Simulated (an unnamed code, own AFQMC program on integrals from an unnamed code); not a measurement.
# TaC2NH7O2 (quartet): AFQMC on the coupled-cluster ladder as a fragment species, def2-SVP

Aim: compute TaC2NH7O2 (quartet) with auxiliary-field quantum Monte Carlo on the same integrals as coupled cluster, and set the energies side by side.

Program: unnamed code, Gaussian basis, and an in-house AFQMC program on its integrals; all values are calculated. Level of theory: def2-SVP, frozen cores. These are calculated values, not measurements.

The runs, in order: PBE (unrestricted); CCSD(T) on UHF; r2SCAN (unrestricted); PBE0 (unrestricted); B3LYP (unrestricted); wB97M-V (unrestricted); B2PLYP (unrestricted); CCSD(T) on UHF; MP2 on UHF; PBE (unrestricted); r2SCAN (unrestricted); PBE0 (unrestricted); B3LYP (unrestricted); wB97M-V (unrestricted); B2PLYP (unrestricted); Phaseless AFQMC, CISD trial on UHF.

34 further runs of the same task are left out: 4 that didn't finish, 30 set aside as unsound or not needed.

## (1) The system

The geometry is a PBE0/def2-SVP stationary point (not a proven minimum). No spin-orbit coupling is included. Elements past krypton take def2 core potentials.

13 atoms, charge 0, spin multiplicity 4.

Atoms are counted from 1 here; the program's logs count them from 0.

Bond lengths: C1–N2 1.392 Å, C1–H7 1.108 Å, C1–H8 1.112 Å, C1–H9 1.108 Å, N2–Ta3 1.969 Å, Ta3–O4 1.906 Å, Ta3–O5 1.937 Å, O4–H10 0.955 Å, O5–C6 1.394 Å, C6–H11 1.105 Å, C6–H12 1.108 Å, C6–H13 1.105 Å. Angles: N2–C1–H7 113.9°, N2–C1–H8 107.5°, N2–C1–H9 113.6°, H7–C1–H8 105.9°, H7–C1–H9 109.6°, H8–C1–H9 105.7°, C1–N2–Ta3 179.6°, N2–Ta3–O4 144.3°, N2–Ta3–O5 103.8°, O4–Ta3–O5 111.7°, Ta3–O4–H10 164.1°, Ta3–O5–C6 132.2°, O5–C6–H11 110.7°, O5–C6–H12 113.0°, O5–C6–H13 110.0°, H11–C6–H12 107.8°, H11–C6–H13 107.5°, H12–C6–H13 107.6°.

## (2) PBE (unrestricted)

Input file in.yaml:

```yaml
crystal:
  periodic: [false, false, false]
  atoms:
    - {symbol: C, position_ang: [1.299149, -0.112474, -2.460160]}
    - {symbol: N, position_ang: [0.406369, -0.296238, -1.407980]}
    - {symbol: Ta, position_ang: [-0.865412, -0.547892, 0.073964]}
    - {symbol: O, position_ang: [-2.447285, -1.461007, 0.617245]}
    - {symbol: O, position_ang: [-0.271514, 0.717809, 1.414537]}
    - {symbol: C, position_ang: [0.513153, 0.571400, 2.557910]}
    - {symbol: H, position_ang: [0.821458, 0.227407, -3.399985]}
    - {symbol: H, position_ang: [2.001308, 0.697824, -2.164860]}
    - {symbol: H, position_ang: [1.932941, -0.998045, -2.664724]}
    - {symbol: H, position_ang: [-3.187019, -2.062221, 0.674361]}
    - {symbol: H, position_ang: [-0.094372, 0.714909, 3.469916]}
    - {symbol: H, position_ang: [0.997768, -0.423098, 2.625556]}
    - {symbol: H, position_ang: [1.313259, 1.333525, 2.567419]}
basis:
  gaussian: {orbitals: def2-SVP}
magnetization: {spin_polarized: true, initial_magnetization: 3}
hamiltonian: {xc: {name: PBE}}
output: {orbitals: {seedname: orbitals}}
```

On the command line:

```
> dft run in.yaml --threads 2 --pin off --events-out ev --progress --plain --max-ram 11520MiB --backend cpu
```

Standard output:

```text
Functional definition: PBE
  name "PBE"
  cite "Perdew, Burke & Ernzerhof, Phys. Rev. Lett. 77, 3865 (1996) doi:10.1103/PhysRevLett.77.3865"
  parent pbe
  parameter kappa = 0.804
  parameter beta = 0.06672455060314922
  exchange = pbe_x(kappa = kappa, mu = beta*pi^2/3)
  correlation = pbe_c(beta = beta)
1484 factors; their error is unknown
mean field evaluation 1: about -9292.3181 eV, gradient 6.4e1 eV
mean field evaluation 2: about -9147.8330 eV, gradient 1.8e2 eV
mean field evaluation 4: about -9306.1925 eV, gradient 2.6e1 eV
mean field evaluation 8: about -9309.4356 eV, gradient 1.2e0 eV
mean field evaluation 16: about -9309.3778 eV, gradient 2.8e-3 eV
mean field evaluation 32: about -9307.6388 eV, gradient 7.0e0 eV
mean field -9309.37780912 eV, -342.1133243621 hartree, gradient 1.3e-5 eV, S^2 3.755474; 6 other end points of the search recorded, 0 dependent functions left out
reference -9309.37786860 eV, -342.1133265481 hartree; 29, 26 occupied and 108, 111 virtual orbitals, 1484 factors
Total energy: -9309.37786860 eV, -342.1133265481 hartree
```

Run time: 8 s. Hardware: 2 threads of AMD EPYC 7R13 (Zen 3), shared host; peak memory 6.8 GiB.

From the report: ⟨S²⟩ of the determinant 3.755 (pure quartet: 3.75).

## (3) CCSD(T) on UHF

Edit in.yaml of step 2 so:

```diff
@@ -19,3 +19,2 @@
 magnetization: {spin_polarized: true, initial_magnetization: 3}
-hamiltonian: {xc: {name: PBE}}
-output: {orbitals: {seedname: orbitals}}
+correlation: {method: ccsd_t, electrons: outside_noble_gas, hamiltonian_folder: ham}
```

On the command line:

```
> dft run in.yaml --threads 2 --pin off --events-out ev --progress --plain --max-ram 34560MiB --backend cuda --devices 0, --max-vram 37GiB
```

Standard output, shortened:

```text
Functional definition: HF
  name "HF"
  cite "Fock, Z. Phys. 61, 126 (1930) doi:10.1007/BF01340294"
  parent pbe
[...]
1374 factors; integrals over basis functions are off by at most 1.4e-3 eV
[...]
mean field -9256.89355220 eV, -340.1845634955 hartree, gradient 8.1e-6 eV, S^2 3.763245; 16 other end points of the search recorded, 0 dependent functions left out
determinant -9256.89355220 eV, -340.1845634955 hartree, with singles and doubles -9282.70343190 eV, -341.1330590798 hartree
determinant -9256.68851529 eV, -340.1770285281 hartree, with singles and doubles -9282.40181727 eV, -341.1219749469 hartree
determinant -9255.60168124 eV, -340.1370881136 hartree, with singles and doubles -9281.26850658 eV, -341.0803265470 hartree
determinant -9255.52044069 eV, -340.1341025781 hartree, with singles and doubles -9281.23262127 eV, -341.0790077861 hartree
[...]
determinant -9254.52059290 eV, -340.0973588497 hartree, with singles and doubles -9280.00814074 eV, -341.0340089568 hartree
determinant -9254.42083108 eV, -340.0936926706 hartree, with singles and doubles -9279.87911332 eV, -341.0292672866 hartree
determinant -9256.89355220 eV, -340.1845634955 hartree, with singles and doubles -9282.70801813 eV, -341.1332276207 hartree
determinant -9256.68851529 eV, -340.1770285281 hartree, with singles and doubles -9282.40414004 eV, -341.1220603068 hartree
9 core orbitals not correlated: weight in the atoms' cores, before any rotation towards them, 0.981 or more for the frozen orbitals, at most 0.018 for the correlated occupied ones
reference -9256.89355220 eV, -340.1845634955 hartree; 20, 17 occupied and 108, 111 virtual orbitals, 1374 factors
second order -24.36885381 eV of doubles, -0.00000000 eV of singles
cycle   1  -25.81446923 eV  change   -3.3e-6 eV  update   5.2e-6
perturbative correction -0.80619744 eV, -0.0296272096 hartree
Total energy: -9283.51421887 eV, -341.1628549516 hartree
```

Run time: 20 s. Hardware: 1 × NVIDIA H100 80GB HBM3 with 2 threads of AMD EPYC 7R13 (Zen 3), shared host; peak host memory 6.8 GiB.

From the report: ⟨S²⟩ of the determinant 3.763 (pure quartet: 3.75); correlation -26.6207 eV; T1 0.024; largest double amplitude 0.02.

This run also writes the integrals to the folder ham.

## (4) r2SCAN (unrestricted)

Edit in.yaml of step 3 so:

```diff
@@ -19,2 +19,2 @@
 magnetization: {spin_polarized: true, initial_magnetization: 3}
-correlation: {method: ccsd_t, electrons: outside_noble_gas, hamiltonian_folder: ham}
+hamiltonian: {xc: {name: r2SCAN}}
```

On the command line:

```
> dft run in.yaml --threads 2 --pin off --events-out ev --progress --plain --max-ram 11520MiB --backend cpu
```

Standard output:

```text
Functional definition: r2SCAN
  name "r2SCAN"
  cite "Furness, Kaplan, Ning, Perdew & Sun, J. Phys. Chem. Lett. 11, 8208 (2020) doi:10.1021/acs.jpclett.0c02405"
  cite "Furness, Kaplan, Ning, Perdew & Sun, J. Phys. Chem. Lett. 11, 9248 (2020) doi:10.1021/acs.jpclett.0c03077"
  parent r2scan
  parameter k0 = 0.174
  parameter k1 = 0.065
  parameter a1 = 4.9479
  exchange = r2scan_x(k0 = k0, k1 = k1, a1 = a1)
  correlation = r2scan_c
1484 factors; their error is unknown
mean field evaluation 1: about -9300.0189 eV, gradient 5.8e1 eV
mean field evaluation 2: about -9199.7427 eV, gradient 1.6e2 eV
mean field evaluation 4: about -9313.1641 eV, gradient 1.6e1 eV
mean field evaluation 8: about -9314.2681 eV, gradient 4.5e-1 eV
mean field evaluation 16: about -9314.2077 eV, gradient 1.3e-2 eV
mean field evaluation 32: about -9314.2077 eV, gradient 1.1e-5 eV
mean field -9314.20767926 eV, -342.2908188159 hartree, gradient 1.1e-5 eV, S^2 3.758498; 3 other end points of the search recorded, 0 dependent functions left out
reference -9314.20770581 eV, -342.2908197917 hartree; 29, 26 occupied and 108, 111 virtual orbitals, 1484 factors
Total energy: -9314.20770581 eV, -342.2908197917 hartree
```

It took 13 s on 2 threads of AMD EPYC 7R13 (Zen 3), shared host; peak memory 6.8 GiB.

From the report: ⟨S²⟩ of the determinant 3.758 (pure quartet: 3.75).

## (5) PBE0 (unrestricted)

Edit in.yaml of step 4 so:

```diff
@@ -19,2 +19,3 @@
 magnetization: {spin_polarized: true, initial_magnetization: 3}
-hamiltonian: {xc: {name: r2SCAN}}
+hamiltonian: {xc: {name: PBE0}}
+output: {orbitals: {seedname: orbitals}}
```

Launched as before.

Standard output, shortened:

```text
Functional definition: PBE0
  name "PBE0"
  cite "Adamo & Barone, J. Chem. Phys. 110, 6158 (1999) doi:10.1063/1.478522"
  cite "Perdew, Burke & Ernzerhof, Phys. Rev. Lett. 77, 3865 (1996) doi:10.1103/PhysRevLett.77.3865"
  parent pbe
[...]
1374 factors; integrals over basis functions are off by at most 1.4e-3 eV
[...]
mean field -9308.43574948 eV, -342.0787043089 hartree, gradient 1.4e-5 eV, S^2 3.756569; 4 other end points of the search recorded, 0 dependent functions left out
reference -9308.43579492 eV, -342.0787059791 hartree; 29, 26 occupied and 108, 111 virtual orbitals, 1374 factors
Total energy: -9308.43579492 eV, -342.0787059791 hartree
```

Run time: 12 s. Hardware: 2 threads of AMD EPYC 7R13 (Zen 3), shared host; peak memory 6.8 GiB.

From the report: ⟨S²⟩ of the determinant 3.757 (pure quartet: 3.75).

## (6) B3LYP (unrestricted)

Edit in.yaml of step 5 so:

```diff
@@ -19,3 +19,2 @@
 magnetization: {spin_polarized: true, initial_magnetization: 3}
-hamiltonian: {xc: {name: PBE0}}
-output: {orbitals: {seedname: orbitals}}
+hamiltonian: {xc: {name: B3LYP}}
```

Same command.

Standard output, shortened:

```text
Functional definition: B3LYP
  name "B3LYP"
  cite "Stephens, Devlin, Chabalowski & Frisch, J. Phys. Chem. 98, 11623 (1994) doi:10.1021/j100096a001"
  cite "Becke, Phys. Rev. A 38, 3098 (1988) doi:10.1103/PhysRevA.38.3098"
  cite "Lee, Yang & Parr, Phys. Rev. B 37, 785 (1988) doi:10.1103/PhysRevB.37.785"
  cite "Vosko, Wilk & Nusair, Can. J. Phys. 58, 1200 (1980) doi:10.1139/p80-159"
[...]
1374 factors; integrals over basis functions are off by at most 1.4e-3 eV
[...]
mean field -9318.14528653 eV, -342.4355232143 hartree, gradient 1.9e-5 eV, S^2 3.755052; 4 other end points of the search recorded, 0 dependent functions left out
reference -9318.14559947 eV, -342.4355347146 hartree; 29, 26 occupied and 108, 111 virtual orbitals, 1374 factors
Total energy: -9318.14559947 eV, -342.4355347146 hartree
```

Wall time 10 s (2 threads of AMD EPYC 7R13 (Zen 3), shared host); peak memory 6.8 GiB.

From the report: ⟨S²⟩ of the determinant 3.755 (pure quartet: 3.75).

## (7) wB97M-V (unrestricted)

Edit in.yaml of step 6 so:

```diff
@@ -19,2 +19,3 @@
 magnetization: {spin_polarized: true, initial_magnetization: 3}
-hamiltonian: {xc: {name: B3LYP}}
+hamiltonian: {xc: {name: wB97M-V}}
+output: {orbitals: {seedname: orbitals}}
```

The command is unchanged.

Standard output, shortened:

```text
Functional definition: wB97M-V
  name "wB97M-V"
  cite "Mardirossian & Head-Gordon, J. Chem. Phys. 144, 214110 (2016) doi:10.1063/1.4952647"
  cite "Becke, J. Chem. Phys. 107, 8554 (1997) doi:10.1063/1.475007"
  cite "Vydrov & Van Voorhis, J. Chem. Phys. 133, 244103 (2010) doi:10.1063/1.3521275"
  # Of w^i u^j: cxij and so on, Table III.
[...]
  gx(w, u) = 1 - cx + cx01*u + cx10*w
  gss(w, u) = css00 + css04*u^4 + css10*w + css20*w^2 + css43*w^4*u^3
  gos(w, u) = cos00 + cos10*w + (cos20 + cos21*u)*w^2 + (cos60 + cos61*u)*w^6
[...]
      + integral(e_c_pw_mod_opposite_spin*gos(b97_w_opposite, b97_u_opposite)) + vv10(b, c)
1374 factors; integrals over basis functions are off by at most 1.4e-3 eV
351 factors; integrals over basis functions are off by at most 4.4e-5 eV
[...]
mean field -9311.65925905 eV, -342.1971661009 hartree, gradient 1.6e-5 eV, S^2 3.754989; 4 other end points of the search recorded, 0 dependent functions left out
reference -9311.65932750 eV, -342.1971686163 hartree; 29, 26 occupied and 108, 111 virtual orbitals, 1374 factors
Total energy: -9311.65932750 eV, -342.1971686163 hartree
```

Wall time 49 s (2 threads of AMD EPYC 7R13 (Zen 3), shared host); peak memory 6.8 GiB.

From the report: ⟨S²⟩ of the determinant 3.755 (pure quartet: 3.75).

## (8) B2PLYP (unrestricted)

Edit in.yaml of step 7 so:

```diff
@@ -19,3 +19,3 @@
 magnetization: {spin_polarized: true, initial_magnetization: 3}
-hamiltonian: {xc: {name: wB97M-V}}
-output: {orbitals: {seedname: orbitals}}
+hamiltonian: {xc: {name: B2PLYP}}
+correlation: {electrons: outside_noble_gas}
```

The command is unchanged.

Standard output, shortened:

```text
Functional definition: B2PLYP
  name "B2PLYP"
  cite "Grimme, J. Chem. Phys. 124, 034108 (2006) doi:10.1063/1.2148954"
  cite "Becke, Phys. Rev. A 38, 3098 (1988) doi:10.1103/PhysRevA.38.3098"
  cite "Lee, Yang & Parr, Phys. Rev. B 37, 785 (1988) doi:10.1103/PhysRevB.37.785"
[...]
1374 factors; integrals over basis functions are off by at most 1.4e-3 eV
[...]
mean field -9296.28625016 eV, -341.6322184441 hartree, gradient 7.0e-6 eV, S^2 3.757724; 4 other end points of the search recorded, 0 dependent functions left out
9 core orbitals not correlated: weight in the atoms' cores, before any rotation towards them, 0.987 or more for the frozen orbitals, at most 0.010 for the correlated occupied ones
reference -9296.28644941 eV, -341.6322257667 hartree; 20, 17 occupied and 108, 111 virtual orbitals, 1374 factors
second order -30.52820845 eV of doubles, -0.00000000 eV of singles
Total energy: -9304.52906570 eV, -341.9351363280 hartree
```

Wall time 15 s (2 threads of AMD EPYC 7R13 (Zen 3), shared host); peak memory 6.8 GiB.

From the report: ⟨S²⟩ of the determinant 3.758 (pure quartet: 3.75).

## (9) CCSD(T) on UHF

Edit in.yaml of step 8 so:

```diff
@@ -17,5 +17,4 @@
 basis:
-  gaussian: {orbitals: def2-SVP}
+  gaussian: {orbitals: def2-TZVPP}
 magnetization: {spin_polarized: true, initial_magnetization: 3}
-hamiltonian: {xc: {name: B2PLYP}}
-correlation: {electrons: outside_noble_gas}
+correlation: {method: ccsd_t, electrons: outside_noble_gas}
```

On the command line:

```
> dft run in.yaml --threads 2 --pin off --events-out ev --progress --plain --max-ram 34560MiB --backend cuda --devices 0, --max-vram 37GiB
```

Standard output, shortened:

```text
Functional definition: HF
  name "HF"
  cite "Fock, Z. Phys. 61, 126 (1930) doi:10.1007/BF01340294"
  parent pbe
[...]
1880 factors; integrals over basis functions are off by at most 1.1e-3 eV
[...]
mean field -9266.61064514 eV, -340.5416600748 hartree, gradient 2.8e-6 eV, S^2 3.765630; 15 other end points of the search recorded, 0 dependent functions left out
determinant -9266.61064514 eV, -340.5416600748 hartree, with singles and doubles -9298.57391573 eV, -341.7162886034 hartree
determinant -9266.41247070 eV, -340.5343772982 hartree, with singles and doubles -9298.28932325 eV, -341.7058300227 hartree
determinant -9265.34154962 eV, -340.4950216745 hartree, with singles and doubles -9297.21740593 eV, -341.6664377875 hartree
determinant -9265.25771457 eV, -340.4919407932 hartree, with singles and doubles -9297.19188549 eV, -341.6654999288 hartree
[...]
determinant -9264.22577605 eV, -340.4540177519 hartree, with singles and doubles -9295.98243906 eV, -341.6210535922 hartree
determinant -9264.21777295 eV, -340.4537236437 hartree, with singles and doubles -9296.18924107 eV, -341.6286534260 hartree
determinant -9266.61064514 eV, -340.5416600748 hartree, with singles and doubles -9298.33222547 eV, -341.7074066501 hartree
determinant -9266.41247070 eV, -340.5343772982 hartree, with singles and doubles -9298.04566635 eV, -341.6968757968 hartree
9 core orbitals not correlated: weight in the atoms' cores, before any rotation towards them, 0.978 or more for the frozen orbitals, at most 0.021 for the correlated occupied ones
reference -9266.61064514 eV, -340.5416600748 hartree; 20, 17 occupied and 280, 283 virtual orbitals, 1880 factors
second order -30.66758229 eV of doubles, -0.00000000 eV of singles
cycle   1  -31.72158008 eV  change    2.4e-7 eV  update   5.2e-6
perturbative correction -1.34553708 eV, -0.0494475755 hartree
Total energy: -9299.67776230 eV, -341.7568542165 hartree
```

Run time: 94 s. Hardware: 1 × NVIDIA H100 80GB HBM3 with 2 threads of AMD EPYC 7R13 (Zen 3), shared host; peak host memory 6.8 GiB.

From the report: ⟨S²⟩ of the determinant 3.766 (pure quartet: 3.75); correlation -33.0671 eV; T1 0.022; largest double amplitude 0.02.

## (10) MP2 on UHF

Edit in.yaml of step 9 so:

```diff
@@ -17,4 +17,4 @@
 basis:
-  gaussian: {orbitals: def2-TZVPP}
+  gaussian: {orbitals: "def2-QZVPP.json"}
 magnetization: {spin_polarized: true, initial_magnetization: 3}
-correlation: {method: ccsd_t, electrons: outside_noble_gas}
+correlation: {method: mp2, electrons: outside_noble_gas}
```

Same command.

Standard output, shortened:

```text
Functional definition: HF
  name "HF"
  cite "Fock, Z. Phys. 61, 126 (1930) doi:10.1007/BF01340294"
  parent pbe
[...]
3500 factors; integrals over basis functions are off by at most 1.1e-3 eV
[...]
mean field -9267.00803862 eV, -340.5562640156 hartree, gradient 2.1e-6 eV, S^2 3.766007; 11 other end points of the search recorded, 0 dependent functions left out
9 core orbitals not correlated: weight in the atoms' cores, before any rotation towards them, 0.978 or more for the frozen orbitals, at most 0.021 for the correlated occupied ones
reference -9267.00803862 eV, -340.5562640156 hartree; 20, 17 occupied and 547, 550 virtual orbitals, 3500 factors
second order -32.87002986 eV of doubles, -0.00000000 eV of singles
Total energy: -9299.87806848 eV, -341.7642153327 hartree
```

Run time: 17 s. Hardware: 1 × NVIDIA H100 80GB HBM3 with 2 threads of AMD EPYC 7R13 (Zen 3), shared host; peak host memory 6.8 GiB.

From the report: ⟨S²⟩ of the determinant 3.766 (pure quartet: 3.75).

## (11) PBE (unrestricted)

Edit in.yaml of step 10 so:

```diff
@@ -17,4 +17,5 @@
 basis:
-  gaussian: {orbitals: "def2-QZVPP.json"}
+  gaussian: {orbitals: def2-TZVP}
 magnetization: {spin_polarized: true, initial_magnetization: 3}
-correlation: {method: mp2, electrons: outside_noble_gas}
+hamiltonian: {xc: {name: PBE}}
+output: {orbitals: {seedname: orbitals}}
```

Launched as before.

Standard output:

```text
Functional definition: PBE
  name "PBE"
  cite "Perdew, Burke & Ernzerhof, Phys. Rev. Lett. 77, 3865 (1996) doi:10.1103/PhysRevLett.77.3865"
  parent pbe
  parameter kappa = 0.804
  parameter beta = 0.06672455060314922
  exchange = pbe_x(kappa = kappa, mu = beta*pi^2/3)
  correlation = pbe_c(beta = beta)
1462 factors; their error is unknown
mean field evaluation 1: about -9295.9431 eV, gradient 7.6e1 eV
mean field evaluation 2: about -9102.6235 eV, gradient 2.1e2 eV
mean field evaluation 4: about -9313.5751 eV, gradient 3.3e1 eV
mean field evaluation 8: about -9318.6799 eV, gradient 3.3e0 eV
mean field evaluation 16: about -9318.6914 eV, gradient 8.5e-3 eV
mean field evaluation 32: about -9318.0310 eV, gradient 6.9e0 eV
mean field -9318.69136505 eV, -342.4555912299 hartree, gradient 2.1e-5 eV, S^2 3.756395; 6 other end points of the search recorded, 0 dependent functions left out
reference -9318.69143390 eV, -342.4555937598 hartree; 29, 26 occupied and 208, 211 virtual orbitals, 1462 factors
Total energy: -9318.69143390 eV, -342.4555937598 hartree
```

It took 5.5 s on 1 × NVIDIA H100 80GB HBM3 with 2 threads of AMD EPYC 7R13 (Zen 3), shared host; peak host memory 6.8 GiB.

From the report: ⟨S²⟩ of the determinant 3.756 (pure quartet: 3.75).

## (12) r2SCAN (unrestricted)

Edit in.yaml of step 11 so:

```diff
@@ -19,3 +19,2 @@
 magnetization: {spin_polarized: true, initial_magnetization: 3}
-hamiltonian: {xc: {name: PBE}}
-output: {orbitals: {seedname: orbitals}}
+hamiltonian: {xc: {name: r2SCAN}}
```

The command is unchanged.

Standard output:

```text
Functional definition: r2SCAN
  name "r2SCAN"
  cite "Furness, Kaplan, Ning, Perdew & Sun, J. Phys. Chem. Lett. 11, 8208 (2020) doi:10.1021/acs.jpclett.0c02405"
  cite "Furness, Kaplan, Ning, Perdew & Sun, J. Phys. Chem. Lett. 11, 9248 (2020) doi:10.1021/acs.jpclett.0c03077"
  parent r2scan
  parameter k0 = 0.174
  parameter k1 = 0.065
  parameter a1 = 4.9479
  exchange = r2scan_x(k0 = k0, k1 = k1, a1 = a1)
  correlation = r2scan_c
1462 factors; their error is unknown
mean field evaluation 1: about -9304.5966 eV, gradient 7.0e1 eV
mean field evaluation 2: about -9161.9537 eV, gradient 1.9e2 eV
mean field evaluation 4: about -9321.6161 eV, gradient 2.2e1 eV
mean field evaluation 8: about -9323.7006 eV, gradient 7.0e-1 eV
mean field evaluation 16: about -9323.6702 eV, gradient 1.8e-2 eV
mean field evaluation 32: about -9323.6702 eV, gradient 4.1e-5 eV
mean field -9323.67022895 eV, -342.6385611033 hartree, gradient 1.2e-5 eV, S^2 3.760159; 3 other end points of the search recorded, 0 dependent functions left out
reference -9323.67025320 eV, -342.6385619943 hartree; 29, 26 occupied and 208, 211 virtual orbitals, 1462 factors
Total energy: -9323.67025320 eV, -342.6385619943 hartree
```

Wall time 4.4 s (1 × NVIDIA H100 80GB HBM3 with 2 threads of AMD EPYC 7R13 (Zen 3), shared host); peak host memory 6.8 GiB.

From the report: ⟨S²⟩ of the determinant 3.760 (pure quartet: 3.75).

(Continued in part 2 of 2.)
